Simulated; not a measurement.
**Cd: stress in a strained cell**

Cd is deformed so: equal xy, yz and zx engineering shear strains of +2 %. What stress and forces result, by LAPW, PAW and all-electron datasets made for the crystal?

Program: an electronic-structure code. Level of theory: DFT PBE, scalar-relativistic. These are calculated values, not measurements.

## 1. Starting point

The structure is hexagonal, space group P6_3/mmc (No. 194). Conventional cell: a = 2.979 Å, b = 2.979 Å, c = 5.618 Å, α = 90.00°, β = 90.00°, γ = 120.00°. Cd (site symmetry -6m2) is surrounded by 12 Cd at 2.98 to 3.29 Å.

As a file:

```cif
data_structure
_symmetry_space_group_name_H-M 'P6_3/mmc'
_symmetry_Int_Tables_number 194
_cell_length_a 2.9789
_cell_length_b 2.9789
_cell_length_c 5.6177
_cell_angle_alpha 90.000
_cell_angle_beta 90.000
_cell_angle_gamma 120.000
_cell_volume 43.17
loop_
_atom_site_label
_atom_site_type_symbol
_atom_site_symmetry_multiplicity
_atom_site_Wyckoff_symbol
_atom_site_fract_x
_atom_site_fract_y
_atom_site_fract_z
_atom_site_occupancy
Cd1 Cd 2 c 0.33333 0.66667 0.25000 1
```

The file gives the conventional cell by its symmetry; the runs use the cell typed in the input.

Atoms are numbered in the order of the input: Cd1, Cd2.

## 2. After the deformation

Space group P6_3/mmc before, P-1 after.

## 3. LAPW, all electrons

File input.yaml:

```yaml
crystal:
  lattice:
    - [2.9788725081, 0.0297887251, 0.0297887251]
    - [-1.4636384613, 2.5648849041, 0.0109034301]
    - [0.0561765, 0.0561765, 5.61765]
  atoms:
    - { symbol: Cd, position: [0.3333333333, 0.6666666667, 0.25] }
    - { symbol: Cd, position: [0.6666666667, 0.3333333333, 0.75] }
kpoints:
  mp_grid: { grid: [14, 14, 7] }
  band_path:
    path:
      - [0.0, 0.0, 0.0]
      - [0.0, -0.5, 0.0]
      - [0.0, 0.0, 0.5]
      - [0.0, 0.0, 0.0]
      - [-0.5, 0.0, 0.0]
      - [-0.5, 0.5, -0.5]
      - [0.0, 0.0, 0.0]
      - [-0.5, 0.0, -0.5]
      - [-0.5, 0.5, 0.0]
    npoints: 5
scf:
  occupations: { method: fermi_dirac, width: 0.05 }
hamiltonian:
  xc: pbe
  pseudopotentials: { kind: all_electron, lapw: { basis_error: 0.00025 } }
output:
  forces: true
  stress: true
  eigenvalues: true
```

On the command line:

```sh
$ dft run input.yaml --threads 1 --pin off --max-ram 3072MiB --backend cpu --events-out ev --progress --plain --runs-dir out
```

Log:

```text
LAPW: plane waves up to 8.317 Å⁻¹, error target 2.5e-4 eV per atom; small_component_spin mean_spin; Cd in spheres of 1.477 Å, 20 of its electrons in bands, Dirac shells []
Engine: dft
Pseudopotentials: kind: all_electron
Pseudopotential: Cd, LAPW, valence charge 20, Koelling and Harmon's equation, gaussian nucleus
Functional definition: PBE
  parameter kappa = 0.804
  parameter beta = 0.06672455060314922
  exchange = pbe_x(kappa = kappa, mu = beta*pi^2/3)
  correlation = pbe_c(beta = beta)
Crystal: 2 atoms, lattice volume = 43.158 Å³
Basis set: ecut = 263.5215374646451 eV, 405 PW (Γ), exchange–correlation at level 2
Bands: 24, of which v1, the nominal top of the filled ones, is band 20 counted from 1 (19 counted from 0)
Symmetry: 2 space group operations
Space group: P-1 (ITA 2), of the structure as read, at distance tolerance 3.5e-5 Å
k-points: 688 of 1372
Non-local potential: Cd, projectors of the file, none
Initial density: superposition of atomic densities (chi_scale 0.1, normalization cell)
Initial wavefunctions: plane waves of lowest kinetic energy (no species holds an atomic orbital)
Functional: x = pbe(κ = 0.804, μ = 0.2195149727645171), c = pbe(β = 0.06672455060314922)
iter 1 solved again at ethr=1.61e-4 eV; its pass at ethr=1.00e-1 eV (dr2=6.44e-2 eV) is discarded
SCF iter   1: F=—  HF=-304470.960995 eV  |F-HF|=—  |Δ(HF+E_count)|=         —  Δρ=1.40e-2  dr2=6.47e-2  ethr=1.61e-4  ⟨swp⟩=3.0  Hψ=112986  notcnv=0
preconditioner: auto → Kerker (q_TF=auto, 2.694 Å⁻¹)  [metal: Δε(μ)=0.007 eV  Ē_g=12.892 eV  σ=0.050 eV  W_gap=0.03  n_scr=18 (ndim 8)  ℏωp=27.7 eV  f_vac=0.000  D(μ)=0.70/eV (n_scr^D=2)]
SCF iter   2: F=—  HF=-304470.858543 eV  |F-HF|=—  |Δ(HF+E_count)|=   1.02e-1  Δρ=7.36e-3  dr2=2.20e-2  ethr=1.61e-4  ⟨swp⟩=2.0  Hψ=50228  notcnv=0
SCF iter   3: F=—  HF=-304470.852550 eV  |F-HF|=—  |Δ(HF+E_count)|=   5.99e-3  Δρ=5.68e-3  dr2=1.40e-2  ethr=5.50e-5  ⟨swp⟩=2.0  Hψ=47579  notcnv=0
SCF iter   4: F=—  HF=-304470.852538 eV  |F-HF|=—  |Δ(HF+E_count)|=   1.15e-5  Δρ=2.20e-3  dr2=2.58e-3  ethr=3.49e-5  ⟨swp⟩=2.0  Hψ=47578  notcnv=0
iter 5 solved again at ethr=2.39e-7 eV; its pass at ethr=6.46e-6 eV (dr2=9.56e-5 eV) is discarded
SCF iter   5: F=—  HF=-304470.853563 eV  |F-HF|=—  |Δ(HF+E_count)|=   1.02e-3  Δρ=4.31e-4  dr2=9.53e-5  ethr=2.39e-7  ⟨swp⟩=2.0  Hψ=81576  notcnv=0
SCF iter   6: F=—  HF=-304470.853588 eV  |F-HF|=—  |Δ(HF+E_count)|=   2.48e-5  Δρ=1.26e-4  dr2=7.12e-6  ethr=2.38e-7  ⟨swp⟩=2.0  Hψ=47579  notcnv=0
SCF iter   7: F=—  HF=-304470.853588 eV  |F-HF|=—  |Δ(HF+E_count)|=   6.29e-7  Δρ=3.03e-5  dr2=6.24e-7  ethr=1.78e-8  ⟨swp⟩=2.1  Hψ=47652  notcnv=0
SCF iter   8: F=-304470.853588 eV  HF=-304470.853588 eV  |F-HF|=2.14e-8  |Δ(HF+E_count)|=   2.68e-8  Δρ=8.90e-6  dr2=3.99e-8  ethr=1.56e-9  ⟨swp⟩=2.0  Hψ=47598  notcnv=0
SCF 1 converged in 8 iterations: F = -304470.853588 eV  dr2 = 3.99e-8
NSCF: frozen V_eff on 41 k-points
SCF converged after 8 iterations
Free energy (F): -304470.853588 eV
Harris-Foulkes:  -304470.853588 eV  (|F-HF|=2.14e-8)
Internal energy: -304470.847914 eV  (E = F + TS)
E sigma→0 (E₀):  -304470.850751 eV
Entropy (-TS):   -0.005674 eV (-2.837 meV/atom)
Fermi energy:    15.877125 eV
--- Per-component energies (eV) ---
  E_band       = -743.339501
  E_kinetic    = 318954.820865
  E_xc         = -8419.573310
  E_electrostatic = -615006.095469  (all electrons and nuclei)
  E_smearing   = -0.005674  (= −TS)
  E_closure    = 0.000000  (closes the sum)
  E_atoms      = -304469.393213  (free atoms, spherical and without spin; not in F)
  Σ components = -304470.853588   (vs F -304470.853588, Δ=0.00e0)
  Basis errors (estimates in eV, not in F): energy 6.8e-5 per atom: plane waves 6.4e-5 (3.4e-5 summed), levels above the bands 3.0e-50, relativity 4.4e-9, radial functions 4.7e-6, core shells 8.4e-8; eigenvalues (radial functions only) 1.1e-6; not estimated: angular momenta, meshes, grids; target (lapw.basis_error) 2.5e-4; muffin-tin radii Cd 1.477 Å
--- Forces (eV/Å), atoms counted from 1 ---
  atom   1  Cd     0.00974241     0.00248709     0.00015954
  atom   2  Cd    -0.00974241    -0.00248709    -0.00015954
  max |Σ_I F_I| component: 0.00e0 eV/Å
--- Stress (GPa, compression-positive) ---
        3.655875      -0.269122      -0.064962
       -0.269122       3.406434      -0.140647
       -0.064962      -0.140647       2.311101
  P = ⅓ Tr σ = 3.1245 GPa (31.245 kbar)
--- Band table (eV; the first three rows and the last of 688) ---
  k-point 0: bands = ["-87.2671", "-87.2660", "-48.3262", "-48.3067", "-48.2875", "-48.2872", "-48.2855", "-48.2851", "5.9646", "6.2289", "6.5407", "6.5934", "6.6535", "6.7024", "6.9821", "7.1115", "7.1290", "7.3599", "7.3793", "12.8094", "12.8322", "26.1936", "29.5056", "30.3908"]
  k-point 1: bands = ["-87.2671", "-87.2660", "-48.3253", "-48.3077", "-48.2874", "-48.2871", "-48.2856", "-48.2852", "5.9774", "6.2155", "6.5400", "6.5882", "6.6521", "6.6972", "7.0993", "7.1326", "7.1449", "7.3507", "7.3703", "11.3100", "14.5300", "25.0375", "29.5198", "30.4261"]
  k-point 2: bands = ["-87.2669", "-87.2662", "-48.3226", "-48.3104", "-48.2872", "-48.2869", "-48.2858", "-48.2855", "6.0136", "6.1782", "6.5404", "6.5751", "6.6511", "6.6839", "7.1650", "7.1861", "7.3240", "7.3439", "7.4754", "10.0105", "16.4220", "22.9086", "29.5605", "30.2295"]
  k-point 687: bands = ["-87.2622", "-87.2621", "-48.3416", "-48.3411", "-48.3108", "-48.3093", "-48.3015", "-48.3008", "5.9268", "5.9589", "6.1922", "6.2708", "7.0029", "7.1150", "7.3028", "7.4069", "7.6584", "7.6638", "14.2673", "14.4319", "16.1237", "16.2341", "23.5262", "23.9024"]
```

Wall time 2.1 min (1 thread of AMD EPYC 7B13 (Zen 3), shared host); peak memory 1.8 GiB.

This run gives: pressure 3.12 GPa; no gap; largest force 0.010 eV/Å.

## 4. PAW with frozen cores

File input.yaml:

```yaml
crystal:
  lattice:
    - [2.9788725081, 0.0297887251, 0.0297887251]
    - [-1.4636384613, 2.5648849041, 0.0109034301]
    - [0.0561765, 0.0561765, 5.61765]
  atoms:
    - { symbol: Cd, position: [0.3333333333, 0.6666666667, 0.25] }
    - { symbol: Cd, position: [0.6666666667, 0.3333333333, 0.75] }
kpoints:
  mp_grid: { grid: [14, 14, 7] }
scf:
  occupations: { method: fermi_dirac, width: 0.05 }
hamiltonian:
  xc: pbe
  pseudopotentials: { kind: paw }
output:
  forces: true
  stress: true
  eigenvalues: true
  efg: { contact_densities: true }
  write_density: true
  write_potential: true
  elf: true
  volumetric_format: npy
```

On the command line:

```sh
$ dft run input.yaml --threads 1 --pin off --max-ram 3072MiB --backend cpu --events-out ev --progress --plain --runs-dir out
```

Log:

```text
Cd: output.efg is read without spin–orbit coupling, which moves field gradients at and beside such atoms by some per cent and up to a factor of two; PAW files take it under magnetization.noncollinear and magnetization.spin_orbit
[... 1 set-up line as earlier in the session ...]
Pseudopotentials: kind: paw
Pseudopotential: Cd, paw, valence charge 20, recommended cutoff 420 eV (normal)
[... 5 set-up lines as earlier in the session ...]
Crystal: 2 atoms, lattice volume = 43.158 Å³
Basis set: ecut = 420 eV, 831 PW (Γ), exchange–correlation on 40×40×80 points (8 copies of the dense FFT grid, shifted against one another)
Bands: 24, of which v1, the nominal top of the filled ones, is band 20 counted from 1 (19 counted from 0)
[... 2 set-up lines as earlier in the session ...]
k-points: 688 of 1372
Non-local potential: Cd, projectors of the file, l = 0: 3, l = 1: 2, l = 2: 2, l = 3: 1
PAW form: soft (Blöchl's): semilocal exchange-correlation on the pseudo side does not see the compensation charge
PAW one-centre angular grid: Cd, 590 points (default); XC on 64 Gauss nodes
Initial density: superposition of atomic densities (neutral atoms: chi_scale 0, normalization atom), corrected by the library's trained network
Initial wavefunctions: pseudopotential atomic-orbital guess
[... 1 set-up line as earlier in the session ...]
SCF iter   1: F=—  HF=-16508.876334 eV  |F-HF|=—  |Δ(HF+E_count)|=         —  Δρ=7.02e-4  dr2=1.86e-4  ethr=1.77e-3  ⟨swp⟩=5.9  Hψ=64118  notcnv=0
preconditioner: auto → Kerker (q_TF=auto, 2.694 Å⁻¹)  [metal: Δε(μ)=0.003 eV  Ē_g=13.277 eV  σ=0.050 eV  W_gap=0.02  n_scr=18 (ndim 8)  ℏωp=27.7 eV  f_vac=0.000  D(μ)=0.71/eV (n_scr^D=2)]
SCF iter   2: F=—  HF=-16508.876896 eV  |F-HF|=—  |Δ(HF+E_count)|=   5.63e-4  Δρ=4.55e-4  dr2=8.73e-5  ethr=4.65e-7  ⟨swp⟩=2.7  Hψ=37042  notcnv=0
SCF iter   3: F=—  HF=-16508.876941 eV  |F-HF|=—  |Δ(HF+E_count)|=   4.51e-5  Δρ=7.49e-5  dr2=3.05e-6  ethr=2.18e-7  ⟨swp⟩=2.4  Hψ=24569  notcnv=0
SCF iter   4: F=—  HF=-16508.876941 eV  |F-HF|=—  |Δ(HF+E_count)|=   1.92e-7  Δρ=4.66e-5  dr2=4.64e-7  ethr=7.62e-9  ⟨swp⟩=2.0  Hψ=24836  notcnv=0
iter 5 did not close the SCF: its close was put off for the readings that it lacked (scf_convergence_deferred on its scf_iter line)
SCF iter   5: F=-16508.876941 eV  HF=-16508.876941 eV  |F-HF|=4.41e-8  |Δ(HF+E_count)|=   5.42e-8  Δρ=1.23e-5  dr2=4.17e-8  ethr=1.16e-9  ⟨swp⟩=2.0  Hψ=28607  notcnv=0
SCF iter   6: F=-16508.876941 eV  HF=-16508.876941 eV  |F-HF|=1.34e-9  |Δ(HF+E_count)|=   5.11e-8  Δρ=3.19e-6  dr2=4.13e-9  ethr=1.04e-10  ⟨swp⟩=4.8  Hψ=86954  notcnv=0
SCF 1 converged in 6 iterations: F = -16508.876941 eV  dr2 = 4.13e-9
SCF converged after 6 iterations
Free energy (F): -16508.876941 eV
Harris-Foulkes:  -16508.876941 eV  (|F-HF|=1.34e-9)
Internal energy: -16508.871264 eV  (E = F + TS)
E sigma→0 (E₀):  -16508.874102 eV
Entropy (-TS):   -0.005678 eV (-2.839 meV/atom)
Fermi energy:    14.738807 eV
--- Per-component energies (eV) ---
  E_band       = -788.763131
  E_kinetic    = 1010.046757
  E_local      = -5876.940315  (includes V_loc(G=0)·N_el)
  E_nonlocal   = 63.934029
  E_hartree    = 2767.565213
  E_xc         = -354.732237
  E_vxc        = -445.009383  (∫ρ·V_xc dr)
  E_paw        = -8163.741918  (= ΣΔE_a)
  E_vpaw       = -1075.928237  (= ΣTr[D̂ρ^β])
  E_aug_tail   = 0.000029  (compensation charges beyond the density's cutoff)
  E_ewald      = -5955.002820
  E_smearing   = -0.005678  (= −TS)
  E_closure    = -0.000000  (closes the sum)
  Σ components = -16508.876941   (vs F -16508.876941, Δ=0.00e0)
--- Forces (eV/Å), atoms counted from 1 ---
  atom   1  Cd     0.00972405     0.00248796     0.00018566
  atom   2  Cd    -0.00972405    -0.00248796    -0.00018566
  max |Σ_I F_I| component: 0.00e0 eV/Å
--- Stress (GPa, compression-positive) ---
        3.655927      -0.269903      -0.065542
       -0.269903       3.406894      -0.141262
       -0.065542      -0.141262       2.308551
  P = ⅓ Tr σ = 3.1238 GPa (31.238 kbar)
--- PAW observables at the nuclei: V_zz in 10²¹ V/m², potentials from the cell's mean, atoms counted from 1 ---
  atom   1  Cd V_zz =    +7.512770   η = 0.1046   by run symmetry: allowed
            electrostatic potential = -7710.373217 V   contact ρ = 1035947.178522 e/Å³
  atom   2  Cd V_zz =    +7.512770   η = 0.1046   by run symmetry: allowed
            electrostatic potential = -7710.373217 V   contact ρ = 1035947.178522 e/Å³
--- Band table (eV; the first three rows and the last of 688) ---
  k-point 0: bands = ["-88.3997", "-88.3985", "-49.4604", "-49.4410", "-49.4217", "-49.4216", "-49.4196", "-49.4195", "4.8276", "5.0919", "5.4040", "5.4566", "5.5169", "5.5657", "5.8445", "5.9751", "5.9925", "6.2236", "6.2429", "11.6710", "11.6947", "25.0513", "28.3707", "29.2441"]
  k-point 1: bands = ["-88.3996", "-88.3986", "-49.4595", "-49.4419", "-49.4216", "-49.4215", "-49.4197", "-49.4196", "4.8405", "5.0785", "5.4033", "5.4515", "5.5155", "5.5606", "5.9619", "5.9959", "6.0084", "6.2144", "6.2339", "10.1723", "13.3919", "23.8961", "28.3849", "29.2816"]
  k-point 2: bands = ["-88.3994", "-88.3987", "-49.4567", "-49.4446", "-49.4213", "-49.4212", "-49.4200", "-49.4199", "4.8766", "5.0413", "5.4036", "5.4384", "5.5144", "5.5472", "6.0287", "6.0496", "6.1876", "6.2074", "6.3378", "8.8729", "15.2835", "21.7681", "28.4258", "29.0942"]
  k-point 687: bands = ["-88.3948", "-88.3947", "-49.4759", "-49.4754", "-49.4450", "-49.4435", "-49.4357", "-49.4350", "4.7900", "4.8221", "5.0554", "5.1340", "5.8665", "5.9786", "6.1662", "6.2703", "6.5220", "6.5273", "13.1290", "13.2937", "14.9859", "15.0963", "22.3845", "22.7612"]
```

It took 25 s on 1 thread of AMD EPYC 7B13 (Zen 3), shared host; peak memory 0.74 GiB.

This run gives: pressure 3.12 GPa; no gap; largest force 0.010 eV/Å; Vzz Cd1 7.51 (η = 0.10) (10²¹ V/m²).

Density in a lattice plane of the grid's cell (edges 2.98 and 5.62 Å, at 0.333 of the third edge), which holds Cd.

Ten even steps from ' ' (0.09 e/Å³) to '@' (25.78 e/Å³):
```
                        
                        
            ..::::::..  
            ::++##++::  
          ..--##@@##--..
            ::++##++::  
              ::::::..  
                        
                        
                        
                        
                        
                        
                        
                        
                        
                        
                        
                        
                        
```
Columns run along the first of these edges and rows up along the second, over one cell in 12 and 20 even steps from the bottom left corner. Atoms in the plane (fractional): Cd at (0.67, 0.75).

ELF in the same plane.

Values, 12 rows by 6 columns:
```
0.18 0.22 0.19 0.23 0.29 0.22
0.20 0.23 0.20 0.45 0.61 0.44
0.24 0.23 0.24 0.59 0.91 0.59
0.20 0.24 0.20 0.44 0.62 0.45
0.19 0.22 0.19 0.22 0.29 0.22
0.17 0.17 0.17 0.17 0.17 0.17
0.18 0.18 0.19 0.23 0.27 0.23
0.20 0.25 0.20 0.24 0.33 0.24
0.23 0.32 0.24 0.23 0.34 0.23
0.20 0.25 0.20 0.24 0.33 0.24
0.18 0.18 0.19 0.24 0.27 0.23
0.16 0.17 0.17 0.17 0.17 0.17
```
Columns run along the first of these edges and rows up along the second, over one cell in 6 and 12 even steps from the bottom left corner. Atoms in the plane (fractional): Cd at (0.67, 0.75).

Both are smooth fields of the valence electrons: close to the nuclei they are not physical.

(Part 1 of 2 ends here.)
